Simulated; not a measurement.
**CH₅BCl₃N: single points with varied inputs**

How do the results and run time of CH₅BCl₃N respond when the settings are drawn wide?

Computed with an electronic-structure code, Gaussian basis. Level: the settings change from run to run.

**1. The geometry**

An earlier PBE0-D4 in a triple-zeta def2 set relaxation fixed the geometry.

SMILES `C[NH2+][B-](Cl)(Cl)Cl`, 11 atoms, charge 0, spin multiplicity 1.

Atoms are counted from 1 here; the program's logs count them from 0.

Bond lengths: C1–N2 1.476 Å, C1–H7 1.090 Å, C1–H8 1.087 Å, C1–H9 1.087 Å, N2–B3 1.614 Å, N2–H10 1.019 Å, N2–H11 1.019 Å, B3–Cl4 1.827 Å, B3–Cl5 1.835 Å, B3–Cl6 1.827 Å. Angles: N2–C1–H7 110.1°, N2–C1–H8 108.3°, N2–C1–H9 108.3°, H7–C1–H8 110.4°, H7–C1–H9 110.4°, H8–C1–H9 109.2°, C1–N2–B3 117.2°, C1–N2–H10 110.4°, C1–N2–H11 110.4°, B3–N2–H10 105.8°, B3–N2–H11 105.8°, H10–N2–H11 106.5°, N2–B3–Cl4 106.7°, N2–B3–Cl5 103.7°, N2–B3–Cl6 106.7°, Cl4–B3–Cl5 112.7°, Cl4–B3–Cl6 113.6°, Cl5–B3–Cl6 112.7°.

**2. SPW92/def2-SVPD**

Options: atoms shaken by 0.03 Å, relativity set to scalar, high accuracy.

Input file in.yaml:

```yaml
crystal:
  periodic: [false, false, false]
  atoms:
    - {symbol: C, position_ang: [0.152856, -1.074112, 0.810137]}
    - {symbol: N, position_ang: [0.563933, -0.145518, -0.211261]}
    - {symbol: B, position_ang: [-0.508822, 1.035763, -0.587199]}
    - {symbol: Cl, position_ang: [-1.994018, 0.253235, -1.245900]}
    - {symbol: Cl, position_ang: [0.443979, 2.007457, -1.917805]}
    - {symbol: Cl, position_ang: [-0.739399, 2.041600, 0.957982]}
    - {symbol: H, position_ang: [0.923693, -1.864805, 1.030420]}
    - {symbol: H, position_ang: [-0.781914, -1.589952, 0.481469]}
    - {symbol: H, position_ang: [-0.046210, -0.562563, 1.761529]}
    - {symbol: H, position_ang: [1.355607, 0.310474, 0.008420]}
    - {symbol: H, position_ang: [0.781916, -0.650343, -1.092646]}
basis:
  gaussian: {orbitals: def2-SVPD}
hamiltonian: {xc: {name: SPW92}, pseudopotentials: {relativity: scalar}}
accuracy: high
output: {forces: true}
```

Run with:

```bash
> dft run in.yaml --threads 4 --pin off --events-out ev --progress --plain --max-ram 11315MiB
```

The program printed (excerpt; [...] marks lines left out):

```text
Functional definition: SPW92
  name "SPW92"
  cite "Dirac, Proc. Camb. Phil. Soc. 26, 376 (1930) doi:10.1017/S0305004100016108"
  cite "Slater, Phys. Rev. 81, 385 (1951) doi:10.1103/PhysRev.81.385"
  cite "Perdew & Wang, Phys. Rev. B 45, 13244 (1992) doi:10.1103/PhysRevB.45.13244"
[...]
3608 factors; integrals over basis functions are off by at most 3.7e-9 eV
[...]
mean field -40795.12666074 eV, -1499.1932528523 hartree, gradient 6.2e-8 eV, S^2 0.000000; 0 other end points of the search recorded, 0 dependent functions left out
[...]
reference -40795.12666491 eV, -1499.1932530056 hartree; 37, 37 occupied and 144, 144 virtual orbitals, 3608 factors
Total energy: -40795.12666491 eV, -1499.1932530056 hartree
Relativity: scalar
Atom 0 at     0.152856    -1.074112     0.810137 Å, force    -0.126770    -1.419693     0.558709 eV/Å
Atom 1 at     0.563933    -0.145518    -0.211261 Å, force    -4.362189    -1.822327    -1.774135 eV/Å
Atom 2 at    -0.508822     1.035763    -0.587199 Å, force     0.922612     0.356511    -0.146049 eV/Å
Atom 3 at    -1.994018     0.253235    -1.245900 Å, force    -0.002378    -0.017027     0.120667 eV/Å
Atom 4 at     0.443979     2.007457    -1.917805 Å, force    -0.452533    -0.483097     0.674779 eV/Å
Atom 5 at    -0.739399     2.041600     0.957982 Å, force     0.064891    -0.485355    -0.587496 eV/Å
Atom 6 at     0.923693    -1.864805     1.030420 Å, force    -0.220242     0.449345    -0.344922 eV/Å
Atom 7 at    -0.781914    -1.589952     0.481469 Å, force     0.206143     0.251323     0.058414 eV/Å
Atom 8 at    -0.046210    -0.562563     1.761529 Å, force    -0.135334     0.402282     0.084523 eV/Å
Atom 9 at     1.355607     0.310474     0.008420 Å, force     4.337538     2.597020     1.376071 eV/Å
Atom 10 at     0.781916    -0.650343    -1.092646 Å, force    -0.231737     0.171018    -0.020561 eV/Å
Dipole moment:     0.678668    -1.035563     0.380521 e Å
```

Wall time 6.5 s (4 threads of Arm Neoverse V2, shared host); peak memory 0.9 GiB.

Largest force 5.239 eV/Å, dipole 6.22 D.

**3. r2SCAN50/def2-mTZVPP**

This run has a grid of angular degree 11, finite nuclei.

Input file in.yaml:

```yaml
crystal:
  periodic: [false, false, false]
  atoms:
    - {symbol: C, position_ang: [0.133876, -1.081922, 0.824139]}
    - {symbol: N, position_ang: [0.548424, -0.125419, -0.220774]}
    - {symbol: B, position_ang: [-0.486241, 1.056710, -0.591287]}
    - {symbol: Cl, position_ang: [-2.008442, 0.249700, -1.199378]}
    - {symbol: Cl, position_ang: [0.384946, 2.001252, -1.900760]}
    - {symbol: Cl, position_ang: [-0.735064, 2.032134, 0.933502]}
    - {symbol: H, position_ang: [0.914460, -1.825403, 0.982081]}
    - {symbol: H, position_ang: [-0.787400, -1.561476, 0.501922]}
    - {symbol: H, position_ang: [-0.052523, -0.526829, 1.740490]}
    - {symbol: H, position_ang: [1.415903, 0.337787, 0.045393]}
    - {symbol: H, position_ang: [0.737562, -0.613633, -1.094726]}
basis:
  gaussian: {orbitals: def2-mTZVPP, final_grid: {core_spheres: 5, valence_spheres: 4, degree: 11}, nuclear_model: gaussian}
hamiltonian: {xc: {name: r2SCAN50}}
output: {forces: true}
```

The command is unchanged.

The program printed (excerpt; [...] marks lines left out):

```text
Functional definition: r2SCAN50
  name "r2SCAN50"
  cite "Bursch, Neugebauer, Ehlert & Grimme, J. Chem. Phys. 156, 134105 (2022) doi:10.1063/5.0086040"
  cite "Furness, Kaplan, Ning, Perdew & Sun, J. Phys. Chem. Lett. 11, 8208 (2020) doi:10.1021/acs.jpclett.0c02405"
  cite "Furness, Kaplan, Ning, Perdew & Sun, J. Phys. Chem. Lett. 11, 9248 (2020) doi:10.1021/acs.jpclett.0c03077"
  parent r2scan
[...]
1529 factors; integrals over basis functions are off by at most 1.1e-3 eV
[...]
mean field -40853.94802083 eV, -1501.3548979651 hartree, gradient 2.1e-5 eV, S^2 0.000000; 0 other end points of the search recorded, 0 dependent functions left out
[...]
reference -40853.94802767 eV, -1501.3548982163 hartree; 37, 37 occupied and 131, 131 virtual orbitals, 1529 factors
Total energy: -40853.94802767 eV, -1501.3548982163 hartree
[...]
Atom 1 at     0.548424    -0.125419    -0.220774 Å, force    -0.053446     0.216917    -0.148345 eV/Å
Atom 2 at    -0.486241     1.056710    -0.591287 Å, force     0.196794    -0.205970     0.053735 eV/Å
Atom 3 at    -2.008442     0.249700    -1.199378 Å, force     0.126104     0.086057     0.052607 eV/Å
Atom 4 at     0.384946     2.001252    -1.900760 Å, force    -0.085969    -0.091274     0.127962 eV/Å
Atom 5 at    -0.735064     2.032134     0.933502 Å, force     0.009483    -0.076035    -0.141994 eV/Å
Atom 6 at     0.914460    -1.825403     0.982081 Å, force    -0.198433     0.265318    -0.104211 eV/Å
Atom 7 at    -0.787400    -1.561476     0.501922 Å, force     0.243548     0.110226     0.082582 eV/Å
Atom 8 at    -0.052523    -0.526829     1.740490 Å, force     0.059409    -0.150431    -0.227201 eV/Å
Atom 9 at     1.415903     0.337787     0.045393 Å, force    -0.278830    -0.252252    -0.101020 eV/Å
Atom 10 at     0.737562    -0.613633    -1.094726 Å, force    -0.002267     0.136325     0.364633 eV/Å
Dipole moment:     0.801086    -1.047618     0.397213 e Å
```

It took 2.5 s on 4 threads of Arm Neoverse V2, shared host; peak memory 0.46 GiB.

Largest force 0.389 eV/Å, dipole 6.62 D.

**4. CAM-B3LYP/def2-mTZVP**

Options: multiplicity 3, atoms shaken by 0.08 Å, a point charge of 1.00 e beside it, D3(BJ) dispersion, relativity set to none, the search for lower states set to off.

Input file in.yaml:

```yaml
crystal:
  periodic: [false, false, false]
  atoms:
    - {symbol: C, position_ang: [0.213957, -1.109841, 0.751598]}
    - {symbol: N, position_ang: [0.522466, -0.164750, -0.157319]}
    - {symbol: B, position_ang: [-0.398326, 1.130512, -0.597050]}
    - {symbol: Cl, position_ang: [-1.953478, 0.338151, -1.204657]}
    - {symbol: Cl, position_ang: [0.408831, 2.086967, -1.789488]}
    - {symbol: Cl, position_ang: [-0.732969, 2.022934, 0.944754]}
    - {symbol: H, position_ang: [0.936332, -1.740027, 1.080419]}
    - {symbol: H, position_ang: [-0.878204, -1.525167, 0.592781]}
    - {symbol: H, position_ang: [-0.033053, -0.400995, 1.771586]}
    - {symbol: H, position_ang: [1.617523, 0.319110, 0.065675]}
    - {symbol: H, position_ang: [0.914591, -0.424765, -1.132034]}
basis:
  gaussian: {orbitals: def2-mTZVP, point_charges: [{charge: 1.00, position_ang: [6.515, 0.721, 0.958]}]}
magnetization: {spin_polarized: true, initial_magnetization: 2}
hamiltonian: {xc: {name: CAM-B3LYP}, dispersion: d3bj, pseudopotentials: {relativity: none}}
scf: {lower_state_search: off}
```

The command is unchanged.

The program printed (excerpt; [...] marks lines left out):

```text
Functional definition: CAM-B3LYP
  name "CAM-B3LYP"
  cite "Yanai, Tew & Handy, Chem. Phys. Lett. 393, 51 (2004) doi:10.1016/j.cplett.2004.06.011"
  cite "Iikura, Tsuneda, Yanai & Hirao, J. Chem. Phys. 115, 3540 (2001) doi:10.1063/1.1383587"
  cite "Becke, Phys. Rev. A 38, 3098 (1988) doi:10.1103/PhysRevA.38.3098"
  cite "Lee, Yang & Parr, Phys. Rev. B 37, 785 (1988) doi:10.1103/PhysRevB.37.785"
  cite "Vosko, Wilk & Nusair, Can. J. Phys. 58, 1200 (1980) doi:10.1139/p80-159"
[...]
  # Exact exchange under (alpha + beta erf(omega r))/r, Becke's under what is left of 1/r.
[...]
1242 factors; integrals over basis functions are off by at most 1.0e-3 eV
384 factors; integrals over basis functions are off by at most 9.7e-6 eV
[...]
mean field -40849.67130291 eV, -1501.1977314801 hartree, gradient 4.4e-6 eV, S^2 2.006154; 0 other end points of the search recorded, 0 dependent functions left out
reference -40849.67144471 eV, -1501.1977366914 hartree; 38, 36 occupied and 100, 102 virtual orbitals, 1242 factors
Total energy: -40849.96827413 eV, -1501.2086449714 hartree
Checks for a lower state left out: stability, starts, cluster_reference, orbital_swaps, neighbouring_geometries, increment
```

It took 4.7 s on 4 threads of Arm Neoverse V2, shared host; peak memory 0.41 GiB.

⟨S²⟩ 2.006.

**5. CAM-B3LYP/pcseg-2**

Options: multiplicity 3, high accuracy, the search for lower states set to light.

Input file in.yaml:

```yaml
crystal:
  periodic: [false, false, false]
  atoms:
    - {symbol: C, position_ang: [0.133876, -1.081922, 0.824139]}
    - {symbol: N, position_ang: [0.548424, -0.125419, -0.220774]}
    - {symbol: B, position_ang: [-0.486241, 1.056710, -0.591287]}
    - {symbol: Cl, position_ang: [-2.008442, 0.249700, -1.199378]}
    - {symbol: Cl, position_ang: [0.384946, 2.001252, -1.900760]}
    - {symbol: Cl, position_ang: [-0.735064, 2.032134, 0.933502]}
    - {symbol: H, position_ang: [0.914460, -1.825403, 0.982081]}
    - {symbol: H, position_ang: [-0.787400, -1.561476, 0.501922]}
    - {symbol: H, position_ang: [-0.052523, -0.526829, 1.740490]}
    - {symbol: H, position_ang: [1.415903, 0.337787, 0.045393]}
    - {symbol: H, position_ang: [0.737562, -0.613633, -1.094726]}
basis:
  gaussian: {orbitals: pcseg-2}
magnetization: {spin_polarized: true, initial_magnetization: 2}
hamiltonian: {xc: {name: CAM-B3LYP}}
accuracy: high
scf: {lower_state_search: light}
```

The command is unchanged.

The program printed (excerpt; [...] marks lines left out):

```text
Functional definition: CAM-B3LYP
  name "CAM-B3LYP"
  cite "Yanai, Tew & Handy, Chem. Phys. Lett. 393, 51 (2004) doi:10.1016/j.cplett.2004.06.011"
  cite "Iikura, Tsuneda, Yanai & Hirao, J. Chem. Phys. 115, 3540 (2001) doi:10.1063/1.1383587"
  cite "Becke, Phys. Rev. A 38, 3098 (1988) doi:10.1103/PhysRevA.38.3098"
  cite "Lee, Yang & Parr, Phys. Rev. B 37, 785 (1988) doi:10.1103/PhysRevB.37.785"
  cite "Vosko, Wilk & Nusair, Can. J. Phys. 58, 1200 (1980) doi:10.1139/p80-159"
[...]
  # Exact exchange under (alpha + beta erf(omega r))/r, Becke's under what is left of 1/r.
[...]
4743 factors; integrals over basis functions are off by at most 1.3e-8 eV
628 factors; integrals over basis functions are off by at most 2.4e-9 eV
[...]
mean field -40852.39092930 eV, -1501.2976759067 hartree, gradient 8.6e-8 eV, S^2 2.006764; 6 other end points of the search recorded, 0 dependent functions left out
reference -40852.39094978 eV, -1501.2976766594 hartree; 38, 36 occupied and 224, 226 virtual orbitals, 4743 factors
Total energy: -40852.39094978 eV, -1501.2976766594 hartree
```

Run time: 80 s. Hardware: 4 threads of Arm Neoverse V2, shared host; peak memory 3.1 GiB.

⟨S²⟩ 2.007.

**6. r2SCAN50/cc-pVTZ-DK**

Set apart from the defaults: D4 dispersion, high accuracy.

in.yaml: that of step 5 with these lines changed.

```diff
@@ -15,6 +15,5 @@
 basis:
-  gaussian: {orbitals: pcseg-2}
-magnetization: {spin_polarized: true, initial_magnetization: 2}
-hamiltonian: {xc: {name: CAM-B3LYP}}
+  gaussian: {orbitals: cc-pVTZ-DK}
+hamiltonian: {xc: {name: r2SCAN50}, dispersion: d4}
 accuracy: high
-scf: {lower_state_search: light}
+output: {forces: true}
```

Same command.

The program printed (excerpt; [...] marks lines left out):

```text
Functional definition: r2SCAN50
  name "r2SCAN50"
  cite "Bursch, Neugebauer, Ehlert & Grimme, J. Chem. Phys. 156, 134105 (2022) doi:10.1063/5.0086040"
  cite "Furness, Kaplan, Ning, Perdew & Sun, J. Phys. Chem. Lett. 11, 8208 (2020) doi:10.1021/acs.jpclett.0c02405"
  cite "Furness, Kaplan, Ning, Perdew & Sun, J. Phys. Chem. Lett. 11, 9248 (2020) doi:10.1021/acs.jpclett.0c03077"
  parent r2scan
[...]
4639 factors; integrals over basis functions are off by at most 4.7e-9 eV
[...]
mean field -40971.57786722 eV, -1505.6777150874 hartree, gradient 2.5e-8 eV, S^2 0.000000; 0 other end points of the search recorded, 0 dependent functions left out
[...]
reference -40971.57786769 eV, -1505.6777151045 hartree; 37, 37 occupied and 225, 225 virtual orbitals, 4639 factors
Total energy: -40971.69183544 eV, -1505.6819033421 hartree
Relativity: scalar
[...]
Atom 1 at     0.548424    -0.125419    -0.220774 Å, force     0.217434    -0.011941    -0.119348 eV/Å
Atom 2 at    -0.486241     1.056710    -0.591287 Å, force     0.107527    -0.126580     0.041546 eV/Å
Atom 3 at    -2.008442     0.249700    -1.199378 Å, force     0.155978     0.080355     0.066358 eV/Å
Atom 4 at     0.384946     2.001252    -1.900760 Å, force    -0.089194    -0.091213     0.129733 eV/Å
Atom 5 at    -0.735064     2.032134     0.933502 Å, force     0.024041    -0.104091    -0.154289 eV/Å
Atom 6 at     0.914460    -1.825403     0.982081 Å, force    -0.244161     0.249444    -0.063661 eV/Å
Atom 7 at    -0.787400    -1.561476     0.501922 Å, force     0.300022     0.156540     0.091999 eV/Å
Atom 8 at    -0.052523    -0.526829     1.740490 Å, force     0.068260    -0.170156    -0.298871 eV/Å
Atom 9 at     1.415903     0.337787     0.045393 Å, force    -0.411169    -0.227808    -0.125979 eV/Å
Atom 10 at     0.737562    -0.613633    -1.094726 Å, force    -0.085953     0.228516     0.420923 eV/Å
Dipole moment:     0.801092    -1.040242     0.391071 e Å
```

It took 32 s on 4 threads of Arm Neoverse V2, shared host; peak memory 2.4 GiB.

Largest force 0.487 eV/Å, dipole 6.58 D.

[end of part 1 of 2]
